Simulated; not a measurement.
# BaTiO3 (Barioperovskite): testing the settings of optics runs, part 2 of 2

Which of these optics inputs for BaTiO3 (Barioperovskite) end well? Each is run as it stands.

Plane waves, PAW; the settings change from run to run, as each input shows; no spin polarisation; no spin-orbit coupling unless a run is so named. Earlier steps stand in the parts before.

## 4. Input 3

The input, input.yaml:

```yaml
crystal:
  lattice:
    - [3.9639119613, 0.0, 0.0]
    - [0.0, 2.8578041302, 2.8740130838]
    - [0.0, -2.8578041302, 2.8740130838]
  atoms:
    - { symbol: Ba, position: [0.0, 0.0083355545, 0.0083355545] }
    - { symbol: Ti, position: [0.5, 0.5238905359, 0.5238905359] }
    - { symbol: O, position: [0.0, 0.4902347299, 0.4902347299] }
    - { symbol: O, position: [0.5, 0.4941788742, 0.9802403056] }
    - { symbol: O, position: [0.5, 0.9802403056, 0.4941788742] }
kpoints:
  mp_grid: { grid: [6, 6, 6] }
hamiltonian:
  xc: lda
  pseudopotentials: { paw: { folder: soft_1 } }
scf:
  occupations: { method: fixed }
output:
  optics:
    e_range: [0, 20]
    de: 0.05
    sigma: 0.4
    scissors: 0.6
    scheme: fermi_dirac
    bands: scf
```

Run with:

```console
$ dft run input.yaml --threads 4 --pin off --max-ram 5529MiB --backend cpu --events-out ev --progress --plain --runs-dir out
```

Log:

```text
Warning: <dir> the record states the generating functional pbe (its physics header spells it `PBE`), which answers neither for hamiltonian.xc's functional nor for the lda family's — results may be inconsistent (PPs are generated against a specific XC)
Warning: <dir> the record states the generating functional pbe (its physics header spells it `PBE`), which answers neither for hamiltonian.xc's functional nor for the lda family's — results may be inconsistent (PPs are generated against a specific XC)
Warning: <dir> the record states the generating functional pbe (its physics header spells it `PBE`), which answers neither for hamiltonian.xc's functional nor for the lda family's — results may be inconsistent (PPs are generated against a specific XC)
Warning: RAYON_NUM_THREADS=4 ignored (pool sized by the plan → 4); use --threads N
Engine: dft, x86_64-unknown-linux-gnu
Pseudopotentials: kind: paw
Pseudopotential: Ba, paw, valence charge 10, recommended cutoff 420 eV (normal), <dir>
Pseudopotential: Ti, paw, valence charge 12, recommended cutoff 420 eV (normal), <dir>
Pseudopotential: O, paw, valence charge 6, recommended cutoff 420 eV (normal), <dir>
Functional definition: SPW92
  exchange = slater_x
  correlation = pw_c
Crystal: 5 atoms, lattice volume = 65.114 Å³
Basis set: ecut = 420 eV, 1293 PW (Γ)
Bands: 25, of which v1, the nominal top of the filled ones, is band 20 counted from 1 (19 counted from 0)
Symmetry: 4 space group operations
Space group: Amm2 (ITA 38), of the structure as read, at distance tolerance 4.0e-5 Å
k-points: 52 of 216 (time reversal used)
Non-local potential: Ba, projectors of the file, l = 0: 3, l = 1: 2, l = 2: 2, l = 3: 2
Non-local potential: Ti, projectors of the file, l = 0: 3, l = 1: 2, l = 2: 3, l = 3: 1
Non-local potential: O, projectors of the file, l = 0: 2, l = 1: 2, l = 2: 1
PAW form: soft (Blöchl's): semilocal exchange-correlation on the pseudo side does not see the compensation charge
PAW frozen core: Ba, regenerated for the run's functional, and the local potential with it (the file was generated under x = pbe(κ = 0.804, μ = 0.2195149727645171), c = pbe(β = 0.06672455060314922))
PAW frozen core: Ti, regenerated for the run's functional, and the local potential with it (the file was generated under x = pbe(κ = 0.804, μ = 0.2195149727645171), c = pbe(β = 0.06672455060314922))
PAW frozen core: O, regenerated for the run's functional, and the local potential with it (the file was generated under x = pbe(κ = 0.804, μ = 0.2195149727645171), c = pbe(β = 0.06672455060314922))
PAW one-centre angular grid: Ba, 194 points (default); XC on 64 Gauss nodes
PAW one-centre angular grid: Ti, 590 points (default); XC on 64 Gauss nodes
PAW one-centre angular grid: O, 110 points (default); XC on 64 Gauss nodes
Initial density: superposition of atomic densities (chi_scale 0.1, normalization cell, long waves kept (reshape's long-wave potential 0.00 eV rms))
Initial wavefunctions: pseudopotential atomic-orbital guess
Functional: x = slater, c = lda
SCF iter   1: F=—  HF=-9905.078486 eV  |F-HF|=—  |Δ(HF+E_count)|=         —  Δρ=5.64e-2  dr2=1.99e0  ethr=3.10e-3  ⟨swp⟩=4.8  Hψ=5042  notcnv=0  defer=107
preconditioner: auto → Resta (q_TF=auto, 2.515 Å⁻¹)  ε∞=5.8  [insulator: Δε(μ)=2.385 eV  Ē_g=11.452 eV  n_scr=18 (ndim 8)  ℏωp=25.2 eV  f_vac=0.000  ε∞_Penn≈5.8]
SCF iter   2: F=—  HF=-9904.664358 eV  |F-HF|=—  |Δ(HF+E_count)|=   4.14e-1  Δρ=2.35e-2  dr2=5.04e-1  ethr=3.10e-3  ⟨swp⟩=2.4  Hψ=2441  notcnv=0  defer=63
SCF iter   3: F=—  HF=-9904.598284 eV  |F-HF|=—  |Δ(HF+E_count)|=   6.61e-2  Δρ=1.93e-2  dr2=2.30e-1  ethr=1.26e-3  ⟨swp⟩=2.2  Hψ=2079  notcnv=0  defer=97
SCF iter   4: F=—  HF=-9904.558443 eV  |F-HF|=—  |Δ(HF+E_count)|=   3.98e-2  Δρ=6.65e-3  dr2=3.48e-2  ethr=5.75e-4  ⟨swp⟩=2.0  Hψ=1936  notcnv=0  defer=103
SCF iter   5: F=—  HF=-9904.550960 eV  |F-HF|=—  |Δ(HF+E_count)|=   7.48e-3  Δρ=1.56e-3  dr2=1.58e-3  ethr=8.69e-5  ⟨swp⟩=2.4  Hψ=2195  notcnv=0  defer=148
SCF iter   6: F=—  HF=-9904.550765 eV  |F-HF|=—  |Δ(HF+E_count)|=   1.94e-4  Δρ=7.67e-4  dr2=3.20e-4  ethr=3.95e-6  ⟨swp⟩=2.0  Hψ=2057  notcnv=0  defer=155
SCF iter   7: F=—  HF=-9904.550706 eV  |F-HF|=—  |Δ(HF+E_count)|=   5.90e-5  Δρ=1.48e-4  dr2=8.45e-6  ethr=7.99e-7  ⟨swp⟩=2.0  Hψ=1922  notcnv=0  defer=63
SCF iter   8: F=—  HF=-9904.550708 eV  |F-HF|=—  |Δ(HF+E_count)|=   1.92e-6  Δρ=3.54e-5  dr2=7.59e-7  ethr=2.11e-8  ⟨swp⟩=2.8  Hψ=2227  notcnv=0  defer=52
SCF iter   9: F=—  HF=-9904.550710 eV  |F-HF|=—  |Δ(HF+E_count)|=   2.10e-6  Δρ=3.52e-6  dr2=7.78e-9  ethr=1.90e-9  ⟨swp⟩=2.8  Hψ=2249  notcnv=0  defer=53
SCF iter  10: F=—  HF=-9904.550710 eV  |F-HF|=—  |Δ(HF+E_count)|=  9.99e-10  Δρ=1.52e-6  dr2=1.77e-9  ethr=1.95e-11  ⟨swp⟩=2.9  Hψ=2418  notcnv=0  defer=53
SCF iter  11: F=—  HF=-9904.550710 eV  |F-HF|=—  |Δ(HF+E_count)|=  3.02e-10  Δρ=3.81e-7  dr2=9.15e-11  ethr=4.41e-12  ⟨swp⟩=2.0  Hψ=1944  notcnv=0  defer=53
SCF iter  12: F=—  HF=-9904.550710 eV  |F-HF|=—  |Δ(HF+E_count)|=  2.73e-11  Δρ=1.45e-7  dr2=1.71e-11  ethr=1.00e-12  ⟨swp⟩=8.7  Hψ=5280  notcnv=0
SCF iter  13: F=—  HF=-9904.550710 eV  |F-HF|=—  |Δ(HF+E_count)|=  3.64e-12  Δρ=1.44e-7  dr2=1.11e-11  ethr=1.00e-12  ⟨swp⟩=2.1  Hψ=2556  notcnv=0
SCF iter  14: F=-9904.550710 eV  HF=-9904.550710 eV  |F-HF|=0.00e0  |Δ(HF+E_count)|=  3.64e-12  Δρ=4.35e-8  dr2=1.10e-12  ethr=1.00e-12  ⟨swp⟩=2.0  Hψ=2288  notcnv=0
SCF 1 converged in 14 iterations: F = -9904.550710 eV  dr2 = 1.10e-12
Optics k sum: 0 of 52 k-points
[...]
NSCF: frozen V_eff on 1 k-points
NSCF: frozen V_eff on 1 k-points
SCF converged after 14 iterations
Free energy (F): -9904.550710 eV
Harris-Foulkes:  -9904.550710 eV  (|F-HF|=0.00e0)
Internal energy: -9904.550710 eV  (E = F + TS)
E sigma→0 (E₀):  -9904.550710 eV
Fermi energy:    9.674560 eV
--- Per-component energies (eV) ---
  E_band       = -159.126173
  E_kinetic    = 941.712284
  E_local      = -2224.136247  (includes V_loc(G=0)·N_el)
  E_nonlocal   = 320.725031
  E_hartree    = 849.440127
  E_xc         = -525.672680
  E_vxc        = -548.778638  (∫ρ·V_xc dr)
  E_paw        = -6473.290366  (= ΣΔE_a)
  E_vpaw       = -347.531108  (= ΣTr[D̂ρ^β])
  E_aug_tail   = 0.002247  (compensation charges beyond the density's cutoff)
  E_ewald      = -2794.230341
  E_core_change = 0.899235  (= ΣΔE_core)
  E_smearing   = -0.000000  (= −TS)
  E_closure    = 0.000000  (closes the sum)
  Σ components = -9904.550710   (vs F -9904.550710, Δ=0.00e0)
--- Band table (eV; the first three rows and the last of 52) ---
  k-point 0: bands = ["-45.9870", "-22.6003", "-22.5908", "-22.5310", "-14.9906", "-6.8268", "-6.1631", "-6.0999", "-0.1521", "-0.1497", "-0.1016", "7.4059", "7.4163", "7.4575", "8.2075", "8.2855", "8.5169", "9.1272", "9.1742", "9.2676", "11.8812", "12.1376", "12.1968", "14.1438", "14.1870"]
  k-point 1: bands = ["-45.9869", "-22.6086", "-22.5934", "-22.5305", "-14.9643", "-6.8477", "-6.1476", "-6.0901", "-0.1153", "-0.0635", "-0.0352", "6.9708", "7.3336", "7.3799", "7.9436", "8.0828", "8.3529", "8.7963", "9.0132", "9.1816", "11.9999", "12.4253", "12.4379", "14.1520", "14.7562"]
  k-point 2: bands = ["-45.9866", "-22.6302", "-22.5934", "-22.5295", "-14.9109", "-6.9666", "-6.0942", "-5.9970", "-0.0415", "0.0155", "0.1920", "6.1605", "7.1040", "7.1399", "7.6046", "7.8426", "8.0129", "8.1929", "8.8120", "9.0002", "12.0733", "13.0775", "13.0905", "14.1403", "15.5320"]
  k-point 51: bands = ["-45.9850", "-22.6390", "-22.6294", "-22.5830", "-14.7398", "-5.9750", "-5.9584", "-5.8324", "-0.9204", "-0.8214", "-0.8045", "5.3065", "6.0173", "6.0335", "7.2465", "7.2932", "7.3265", "9.4685", "9.6519", "9.6746", "13.9439", "13.9892", "14.1085", "16.1097", "16.2933"]
```

Run time: 6.9 s. Hardware: 4 threads of Intel Xeon 6975P-C (Granite Rapids), shared host; peak memory 0.68 GiB.

optics.tsv begins:

```
# eps_inf(xx yy zz) = 4.192917 4.092481 3.712270
# eps_inf_bands = summed_by_request
# eps_inf_summed_bands(xx yy zz) = 4.192917 4.092481 3.712270
# eps2_relative_error = 0.0037
# eps_inf_relative_error = 0.0037
# f_sum_n_eff(xx yy zz) = 7.534491 7.609823 7.453556 of n_electrons = 40.000000
# n_bands = 25
# valid_up_to_ev = 1.519414
# least_direct_gap_ev = 2.613583e0 at k(fractional) = 0.000000 0.000000 0.000000, k_point = 0, channel = 0, bands = 19 20 (counted from 0)
```

The dielectric function from optics.tsv, one row in 2, cut at 1.5 eV, above which the bands summed leave lines out:

```
E (eV)  ε₂ xx  ε₂ yy  ε₂ zz  ε₁ xx  ε₁ yy  ε₁ zz
  0.00   0.00   0.00   0.00   4.19   4.09   3.71
  0.10   0.00   0.00   0.00   4.19   4.09   3.71
  0.20   0.00   0.00   0.00   4.20   4.10   3.72
  0.30   0.00   0.00   0.00   4.21   4.10   3.72
  0.40   0.00   0.00   0.00   4.22   4.11   3.73
  0.50   0.00   0.00   0.00   4.23   4.13   3.74
  0.60   0.00   0.00   0.00   4.25   4.14   3.75
  0.70   0.01   0.00   0.00   4.27   4.16   3.77
  0.80   0.01   0.00   0.00   4.30   4.18   3.78
  0.90   0.01   0.00   0.00   4.33   4.20   3.80
  1.00   0.01   0.01   0.00   4.36   4.23   3.83
  1.10   0.02   0.01   0.01   4.40   4.26   3.85
  1.20   0.02   0.01   0.01   4.44   4.30   3.88
  1.30   0.03   0.01   0.01   4.49   4.34   3.91
  1.40   0.03   0.02   0.01   4.55   4.38   3.95
  1.50   0.04   0.02   0.02   4.61   4.43   3.99
```

## 5. How the runs ended

The summary covers parts 1 to 2.

| input | settings | ended | result | time |
| --- | --- | --- | --- | --- |
| 1 | r2SCAN, 4×4×4, gaussian width 0.03 eV, scissors 0 eV | converged | ε∞ 3.87, 3.82, 3.46 (xx, yy, zz); tallest peak of ε₂: 10.1 at 4.70 eV (complete to 5.1 eV) | 12 s |
| 2 | PBE, 4×4×4, gaussian width 0.05 eV, scissors 0 eV | converged | ε∞ 6.28, 6.22, 5.80 (xx, yy, zz); tallest peak of ε₂: 11.0 at 4.40 eV | 13 s |
| 3 | LDA, 6×6×6, fermi-dirac width 0.4 eV, scissors 0.6 eV | converged | ε∞ 4.19, 4.09, 3.71 (xx, yy, zz); tallest peak of ε₂: not reached: the spectrum is complete only to 1.5 eV | 6.9 s |

**Reading.** 3 converged. Among the runs without a faulty setting ε∞ spans 3.72 (r2SCAN, scissors 0 eV) to 6.10 (PBE, scissors 0 eV); the bands summed and other settings may differ too, as the inputs show. These values shouldn't be quoted for the material: the settings weren't chosen for accuracy.
